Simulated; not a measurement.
# Al2O3: energy over two strains, part 4 of 4

A grid of calculations on Al₂O₃ (Cmc2_1, No. 36; 10 atoms in the cell), to see where the energy is lowest and how it rises around there.

DFT PBEsol, scalar-relativistic, plane waves, PAW.

## Step 11: The run at (−7.5 %, 0.00 %)

File input.yaml:

```yaml
crystal:
  lattice:
    - [4.9578311923, -2.9469809537, 0.0]
    - [4.7504599051, 2.5829200375, 0.0]
    - [0.0, 0.0, 4.9408654884]
  atoms:
    - { symbol: Al, position: [0.9926472161, 0.6717424886, 0.9311962135] }
    - { symbol: Al, position: [0.3282575114, 0.0073527839, 0.9311962135] }
    - { symbol: Al, position: [0.6717424886, 0.9926472161, 0.4311962135] }
    - { symbol: Al, position: [0.0073527839, 0.3282575114, 0.4311962135] }
    - { symbol: O, position: [0.7811670664, 0.2188329336, 0.4913481659] }
    - { symbol: O, position: [0.8984411295, 0.6588190404, 0.5869997035] }
    - { symbol: O, position: [0.3411809596, 0.1015588705, 0.5869997035] }
    - { symbol: O, position: [0.6588190404, 0.8984411295, 0.0869997035] }
    - { symbol: O, position: [0.1015588705, 0.3411809596, 0.0869997035] }
    - { symbol: O, position: [0.2188329336, 0.7811670664, 0.9913481659] }
basis:
  ecutwfc: 520.0
kpoints:
  mp_grid: { grid: [6, 6, 6] }
hamiltonian:
  xc: pbesol
  pseudopotentials: { kind: paw, paw: { folder: soft_1 } }
scf:
  occupations: { method: gaussian, width: 0.05 }
output:
  forces: true
  stress: true
  eigenvalues: true
```

Command:

```console
dft run input.yaml --threads 4 --pin off --max-ram 8192MiB --backend cpu --events-out ev --progress --plain --runs-dir out
```

What it wrote, cut to the lines that bear on the results:

```text
[...]
SCF converged after 10 iterations
Free energy (F): -5477.361926 eV
[...]
E sigma→0 (E₀):  -5477.361926 eV
Fermi energy:    4.577577 eV
[...]
--- Forces (eV/Å), atoms counted from 1 ---
  atom   1  Al     0.88442295     0.92358641    -0.13745127
  atom   2  Al     0.76740747    -0.85880386    -0.03550325
  atom   3  Al    -0.76740747     0.85880386    -0.03550325
  atom   4  Al    -0.88442295    -0.92358641    -0.13745127
  atom   5  O      1.19365570    -0.01083811    -0.00346019
  atom   6  O      0.30934607     0.15102376     0.54777581
  atom   7  O      0.20615430    -0.08216818    -0.37136019
  atom   8  O     -0.20615430     0.08216818    -0.37136019
[...]
--- Stress (GPa, compression-positive) ---
        0.534242       6.674189       0.000000
        6.674194       0.651119       0.000000
        0.000000       0.000000       0.179195
  P = ⅓ Tr σ = 0.4549 GPa (4.549 kbar)
--- Band table (eV; the first three rows and the last of 80) ---
[...]
```

Run time: 3.3 s. Hardware: 4 threads of AMD EPYC 9R45 (Zen 5), shared host; peak memory 0.74 GiB.

On the map this point reads 21 meV/atom.

## Step 12: Grid point (−7.5 %, −3.75 %)

Changes to input.yaml since step 11:

```diff
@@ -2,4 +2,4 @@
   lattice:
-    - [4.9578311923, -2.9469809537, 0.0]
-    - [4.7504599051, 2.5829200375, 0.0]
+    - [4.7758007342, -2.8432953101, 0.0]
+    - [4.568429447, 2.4792343939, 0.0]
     - [0.0, 0.0, 4.9408654884]
```

Command:

```console
dft run input.yaml --threads 4 --pin off --max-ram 8192MiB --backend cpu --events-out ev --progress --plain --runs-dir out
```

What it wrote, cut to the lines that bear on the results:

```text
[...]
SCF converged after 10 iterations
Free energy (F): -5476.769421 eV
[...]
E sigma→0 (E₀):  -5476.769421 eV
Fermi energy:    5.352368 eV
[...]
--- Forces (eV/Å), atoms counted from 1 ---
  atom   1  Al     0.28294983     1.49625460    -0.97387489
  atom   2  Al     2.09518790    -1.03756467    -0.82528819
  atom   3  Al    -2.09518790     1.03756467    -0.82528819
[...]
  atom   5  O      1.68963708     0.75078998     0.53570720
  atom   6  O      0.73192026     0.13308102     1.31959228
  atom   7  O      0.03002525    -0.23878040    -0.05614095
  atom   8  O     -0.03002525     0.23878040    -0.05614095
[...]
--- Stress (GPa, compression-positive) ---
       23.766761       8.148870       0.000000
        8.148875      15.351350       0.000000
        0.000000       0.000000       5.488000
  P = ⅓ Tr σ = 14.8687 GPa (148.687 kbar)
--- Band table (eV; the first three rows and the last of 80) ---
[...]
```

It took 3 s on 4 threads of AMD EPYC 9R45 (Zen 5), shared host; peak memory 0.7 GiB.

That is 80 meV/atom from the zero.

## Step 13: Point (−7.5 %, 3.75 %)

Changes to input.yaml since step 12:

```diff
@@ -2,4 +2,4 @@
   lattice:
-    - [4.7758007342, -2.8432953101, 0.0]
-    - [4.568429447, 2.4792343939, 0.0]
+    - [5.1398616504, -3.0506665973, 0.0]
+    - [4.9324903632, 2.6866056811, 0.0]
     - [0.0, 0.0, 4.9408654884]
@@ -29 +29,5 @@
   eigenvalues: true
+  write_density: true
+  write_potential: true
+  elf: true
+  volumetric_format: npy
```

Command:

```console
dft run input.yaml --threads 4 --pin off --max-ram 8192MiB --backend cpu --events-out ev --progress --plain --runs-dir out
```

What it wrote, cut to the lines that bear on the results:

```text
[...]
SCF converged after 10 iterations
Free energy (F): -5476.971862 eV
[...]
E sigma→0 (E₀):  -5476.971862 eV
Fermi energy:    3.852211 eV
[...]
--- Forces (eV/Å), atoms counted from 1 ---
  atom   1  Al     1.26064189     0.50606007     0.36279170
  atom   2  Al    -0.16263960    -0.69252110     0.42214787
  atom   3  Al     0.16263960     0.69252110     0.42214787
[...]
  atom   5  O      0.81918815    -0.54676089    -0.35185656
  atom   6  O      0.01536743     0.13897648     0.07426836
  atom   7  O      0.30771825     0.01327780    -0.50735317
  atom   8  O     -0.30771825    -0.01327780    -0.50735317
[...]
--- Stress (GPa, compression-positive) ---
      -15.430235       5.440370      -0.000000
        5.440375      -9.469744       0.000000
       -0.000000       0.000000      -3.630646
  P = ⅓ Tr σ = -9.5102 GPa (-95.102 kbar)
--- Band table (eV; the first three rows and the last of 80) ---
[...]
```

Run time: 4.7 s. Hardware: 4 threads of AMD EPYC 9R45 (Zen 5), shared host; peak memory 0.73 GiB.

Density in a lattice plane of the grid's cell (edges 5.98 and 4.94 Å, at 0.328 of the third edge), which holds Al and O.

Values in e/Å³, 10 rows by 12 columns:
```
0.19 0.44 0.37 0.13 0.04 0.01 0.01 0.00 0.01 0.01 0.01 0.05
0.05 0.09 0.09 0.07 0.04 0.02 0.01 0.01 0.02 0.02 0.02 0.03
0.06 0.09 0.13 0.13 0.07 0.03 0.02 0.04 0.11 0.14 0.10 0.06
0.11 0.16 0.23 0.22 0.11 0.04 0.04 0.15 0.57 0.86 0.41 0.17
0.06 0.12 0.22 0.17 0.09 0.04 0.06 0.28 1.41 2.43 0.90 0.23
0.05 0.08 0.14 0.08 0.04 0.03 0.05 0.20 0.75 1.18 0.60 0.17
0.22 0.41 0.29 0.10 0.03 0.02 0.03 0.07 0.17 0.23 0.18 0.14
0.73 2.14 1.41 0.29 0.05 0.01 0.01 0.02 0.03 0.04 0.05 0.16
1.47 6.97 4.69 0.62 0.07 0.02 0.01 0.01 0.01 0.01 0.03 0.18
0.81 3.30 2.22 0.41 0.06 0.02 0.01 0.00 0.00 0.00 0.02 0.12
```
Columns run along the first of these edges and rows up along the second, over one cell in 12 and 10 even steps from the bottom left corner. Atoms in the plane (fractional): Al at (0.01, 0.43), O at (0.10, 0.09).

ELF in the same plane.

Ten even steps from ' ' (0.00) to '@' (0.84):
```
##%%@@%%%%##==::                          ..--++
--++++++==::..                                ::
  ......                          ....          
          ........          ..::--==--::..      
    ....::----==--::      ..--++**####**==::..  
  ....::--==++++==::..    ::++##%%@@@@%%##==::..
    ..--==++++++==::..  ..--##@@@@@@@@@@%%##--  
      ::========--..    ..==##@@@@@@@@@@@@##--  
::      ::::::::....    ..++##@@@@@@@@@@@@##::  
      ......            ..==**%%@@@@@@@@%%**::  
::==****==::..            ::==**########**--....
%%@@@@@@%%##==::            ::--======--::..::++
@@@@@@@@@@@@##==..              ......    ..--##
@@%%****%%@@%%**::                        ::++%%
@@%%++++%%@@%%**::                        ::**%%
@@@@@@@@@@@@##==..                        ::++%%
```
Columns run along the first of these edges and rows up along the second, over one cell in 24 and 16 even steps from the bottom left corner. Atoms in the plane (fractional): Al at (0.01, 0.43), O at (0.10, 0.09).

Both are smooth fields of the valence electrons: close to the nuclei they are not physical.

Maxima of ELF outside the ion cores: 0.86 on the O–Al line, 0.8 Å from O; 0.86 in the shell around O, 0.7 Å from O.

Energy on the map's scale: 60 meV/atom.

## Step 14: Energy over the grid

45 points were computed, 36 more follow by symmetry. Energies in meV/atom, from the relaxed crystal:

```
equal normal strain along x and y (%) ↓, engineering shear strain xy (%) →  −30.0  −22.5  −15.0  −7.5   0.0   7.5  15.0  22.5  30.0
                                                                     15.00    639    588    553   532   526   532   553   588   639
                                                                     11.25    479    409    362   334   325   334   362   409   479
                                                                      7.50    363    271    208   171   159   171   208   271   363
                                                                      3.75    311    191    108    60    44    60   108   191   311
                                                                      0.00    345    191     84    21     0    21    84   191   345
                                                                     −3.75    495    297    160    80    53    80   160   297   495
                                                                     −7.50    798    547    373   271   237   271   373   547   798
                                                                    −11.25   1302    985    765   636   593   636   765   985  1302
                                                                    −15.00   2070   1670   1393  1230  1176  1230  1393  1670  2070
```

On the same grid, band gap on the k-mesh (eV):

| equal normal strain along x and y (%) ↓, engineering shear strain xy (%) → | −30.0 | −22.5 | −15.0 | −7.5 | 0.0 | 7.5 | 15.0 | 22.5 | 30.0 |
| --- | --- | --- | --- | --- | --- | --- | --- | --- | --- |
| 15.00 | 1.55 | 1.65 | 1.71 | 1.75 | 1.76 | 1.75 | 1.71 | 1.65 | 1.55 |
| 11.25 | 2.07 | 2.20 | 2.29 | 2.35 | 2.37 | 2.35 | 2.29 | 2.20 | 2.07 |
| 7.50 | 2.60 | 2.77 | 2.89 | 2.96 | 2.99 | 2.96 | 2.89 | 2.77 | 2.60 |
| 3.75 | 3.11 | 3.32 | 3.48 | 3.57 | 3.60 | 3.57 | 3.48 | 3.32 | 3.11 |
| 0.00 | 3.57 | 3.83 | 4.02 | 4.14 | 4.17 | 4.14 | 4.02 | 3.83 | 3.57 |
| −3.75 | 3.97 | 4.28 | 4.50 | 4.64 | 4.68 | 4.64 | 4.50 | 4.28 | 3.97 |
| −7.50 | 4.23 | 4.60 | 4.86 | 5.01 | 5.06 | 5.01 | 4.86 | 4.60 | 4.23 |
| −11.25 | 4.37 | 4.81 | 5.11 | 5.27 | 5.32 | 5.27 | 5.11 | 4.81 | 4.37 |
| −15.00 | 4.36 | 4.88 | 5.24 | 5.42 | 5.48 | 5.42 | 5.24 | 4.88 | 4.36 |

## Step 15: What came out

This closing draws on all 4 parts. Changes of volume or cell count from the first structure of part 1.

| quantity | value |
| --- | --- |
| relaxed cell (conventional) | a = 9.708 Å, b = 5.530 Å, c = 4.941 Å, α = 90.00°, β = 90.00°, γ = 90.00° |
| space group (0.01 Å) | Cmc2_1 (No. 36) |
| volume | 13.26 Å³/atom |
| lowest point | (0.0 %, 0.00 %), 0 meV/atom |
| highest computed point | (−30.0 %, −15.00 %), 2070 meV/atom above the lowest |
| band gap on the k-mesh (eV) | 1.55 at (−30.0 %, 15.00 %) to 5.48 at (0.0 %, −15.00 %); 4.17 at the lowest point |
| time for all points | 2.5 min on 4 threads, shared host |

The cell grew by 1.2 % in volume on relaxing. The lowest computed point is at (0.0 %, 0.00 %), which is the relaxed crystal itself. No other kind of well shows on this grid. The highest computed point, (−30.0 %, −15.00 %), lies 2070 meV/atom above the lowest. Round the minimum the two coordinates are nearly uncoupled. The curvatures of the interpolated surface at the minimum, over the volume, give stiffnesses of about 89 and 830 GPa for the two patterns (per unit amplitude as drawn, so not the usual moduli), with the ions clamped; on a grid this wide they are rough.

These are semilocal Kohn-Sham gaps, which aren't the measured quantity. Such gaps usually fall short of the measured ones.
